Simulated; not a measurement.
**Molecular dynamics of ZnCu₃H₆Cl₂O₆**

The input (input.yaml):

```yaml
accuracy: low
crystal:
  lattice:
    - [3.4278648594, 1.8545416087, 4.5903978547]
    - [-3.4734190894, 1.8670262203, 4.618325902]
    - [-0.0119651241, -4.0106939222, 4.7259369386]
  atoms:
    - { symbol: Zn, position: [-0.02496292, -0.00061273, 0.01715527] }
    - { symbol: Cu, position: [0.51566175, 0.49819667, -0.00065753] }
    - { symbol: Cu, position: [-0.03210927, 0.53023781, 0.51200948] }
    - { symbol: Cu, position: [0.49932554, -0.00034502, 0.49214618] }
    - { symbol: H, position: [0.23977662, 0.85321319, 0.23753401] }
    - { symbol: H, position: [0.35760757, 0.34277735, 0.48178256] }
    - { symbol: H, position: [0.82281493, 0.26791175, 0.24518364] }
    - { symbol: H, position: [0.63344749, 0.36763989, 0.71274194] }
    - { symbol: H, position: [0.58654133, 0.71440559, 0.3594827] }
    - { symbol: H, position: [0.22368341, 0.70691842, 0.75458001] }
    - { symbol: Cl, position: [0.18701486, 0.16732067, 0.20360113] }
    - { symbol: Cl, position: [0.86313763, 0.72613323, 0.80607332] }
    - { symbol: O, position: [0.2090545, 0.68613536, 0.2234212] }
    - { symbol: O, position: [0.25061061, 0.25104383, 0.60994658] }
    - { symbol: O, position: [0.68316227, 0.23160007, 0.22485585] }
    - { symbol: O, position: [0.77140336, 0.32240845, 0.76907148] }
    - { symbol: O, position: [0.73864102, 0.78321044, 0.32052095] }
    - { symbol: O, position: [0.38822688, 0.71492587, 0.72406828] }
basis:
  ecutwfc: 420.0
kpoints:
  mp_grid: { grid: [2, 2, 2] }
hamiltonian:
  xc: pbesol
scf:
  occupations: { method: fermi_dirac, width: 0.05 }
  lower_state_search: "off"
md:
  timestep: 0.5
  n_steps: 210
  ensemble: nve
  temperature: 1440.0
  initial_velocities: maxwell_boltzmann
  seed: 985000
```

Run as:

```bash
$ dft run input.yaml --threads 1 --pin off --max-ram 3072MiB --backend cpu --events-out ev --progress --plain --runs-dir out
```

It goes on from the last frame of an earlier run, with new velocities.

Output, in part (step lines):

```
md step     0: t =     0.00 fs  T =  1440.0 K  F+E_penalty+E_count = -28624.78822057 eV  E_kin = 3.164285 eV  conserved = -28621.62393579 eV  (13 SCF iters)
md step     1: t =     0.50 fs  T =  1438.6 K  F+E_penalty+E_count = -28624.78305872 eV  E_kin = 3.161153 eV  conserved = -28621.62190547 eV  (13 SCF iters)
md step     2: t =     1.00 fs  T =  1440.1 K  F+E_penalty+E_count = -28624.78384401 eV  E_kin = 3.164452 eV  conserved = -28621.61939172 eV  (13 SCF iters)
md step     3: t =     1.50 fs  T =  1459.2 K  F+E_penalty+E_count = -28624.82606388 eV  E_kin = 3.206440 eV  conserved = -28621.61962431 eV  (10 SCF iters)
md step     4: t =     2.00 fs  T =  1493.3 K  F+E_penalty+E_count = -28624.90442775 eV  E_kin = 3.281471 eV  conserved = -28621.62295691 eV  (12 SCF iters)
md step     5: t =     2.50 fs  T =  1521.0 K  F+E_penalty+E_count = -28624.96857085 eV  E_kin = 3.342308 eV  conserved = -28621.62626246 eV  (7 SCF iters)
md step     6: t =     3.00 fs  T =  1520.0 K  F+E_penalty+E_count = -28624.96689390 eV  E_kin = 3.339974 eV  conserved = -28621.62692026 eV  (7 SCF iters)
md step     7: t =     3.50 fs  T =  1484.2 K  F+E_penalty+E_count = -28624.88618629 eV  E_kin = 3.261500 eV  conserved = -28621.62468589 eV  (7 SCF iters)
[... lines left out ...]
md step   210: t =   105.00 fs  T =  1084.2 K  F+E_penalty+E_count = -28624.00641710 eV  E_kin = 2.382478 eV  conserved = -28621.62393873 eV  (13 SCF iters)
```

The steps, from the saved trajectory:

| time (fs) | T (K) | potential energy less start (eV) | conserved less start (meV/atom) |
| --- | --- | --- | --- |
| 0.0 | 1440 | 0.000 | 0.00 |
| 3.5 | 1484 | -0.098 | -0.04 |
| 7.0 | 1429 | 0.023 | -0.09 |
| 10.5 | 1316 | 0.276 | 0.16 |
| 14.0 | 1262 | 0.395 | 0.16 |
| 17.5 | 1323 | 0.254 | -0.14 |
| 21.0 | 1182 | 0.571 | 0.27 |
| 24.5 | 1067 | 0.828 | 0.41 |
| 28.0 | 1328 | 0.244 | -0.13 |
| 31.5 | 1287 | 0.338 | 0.12 |
| 35.0 | 1196 | 0.543 | 0.34 |
| 38.5 | 1456 | -0.039 | -0.17 |
| 42.0 | 1333 | 0.232 | -0.13 |
| 45.5 | 1070 | 0.818 | 0.31 |
| 49.0 | 1153 | 0.632 | 0.03 |
| 52.5 | 1176 | 0.583 | 0.13 |
| 56.0 | 1267 | 0.382 | 0.09 |
| 59.5 | 1452 | -0.026 | -0.02 |
| 63.0 | 1167 | 0.604 | 0.25 |
| 66.5 | 975 | 1.029 | 0.36 |
| 70.0 | 927 | 1.131 | 0.27 |
| 73.5 | 943 | 1.095 | 0.18 |
| 77.0 | 1067 | 0.824 | 0.29 |
| 80.5 | 1240 | 0.446 | 0.36 |
| 84.0 | 1390 | 0.110 | 0.04 |
| 87.5 | 1487 | -0.107 | -0.18 |
| 91.0 | 1263 | 0.391 | 0.17 |
| 94.5 | 1159 | 0.617 | -0.01 |
| 98.0 | 1149 | 0.632 | -0.39 |
| 101.5 | 987 | 0.997 | 0.07 |
| 105.0 | 1084 | 0.782 | 0.00 |

All steps were run. The conserved energy stayed within 0.53 meV per atom of its start (net change -0.00017 meV per atom), so the integration is sound. A run of 0.1 ps of so small a system gives no equilibrium averages. Limits of this set-up: coarse k mesh, odd electron count without spin, low accuracy level.

Mean squared displacements from the first frame to the last, about the centre of mass: Zn 0.28 Å², Cu 0.18 Å², H 1.07 Å², Cl 0.26 Å², O 0.16 Å².

Last frame:

```xyz
18
Lattice="3.4279 1.8545 4.5904 -3.4734 1.8670 4.6183 -0.0120 -4.0107 4.7259" Properties=species:S:1:pos:R:3
Zn -0.542 -0.372 -0.070
Cu -0.073 1.915 4.660
Cu -1.282 -1.157 4.891
Cu 1.674 -0.992 4.435
H -1.925 1.239 5.696
H 0.614 -2.289 6.039
H 0.834 0.705 5.980
H 0.662 -0.541 8.062
H 0.075 1.926 7.714
H -1.688 -1.275 7.717
Cl -0.011 -0.016 2.171
Cl -0.024 -0.260 11.450
O -1.182 0.725 5.348
O 0.364 -1.356 5.525
O 1.234 0.725 5.132
O 1.555 -0.677 8.738
O 0.026 1.591 8.713
O -1.088 -0.776 8.313
```

Time of the run: 19 min on 1 thread of Arm Neoverse V2 (shared host), peak memory 0.64 GiB.
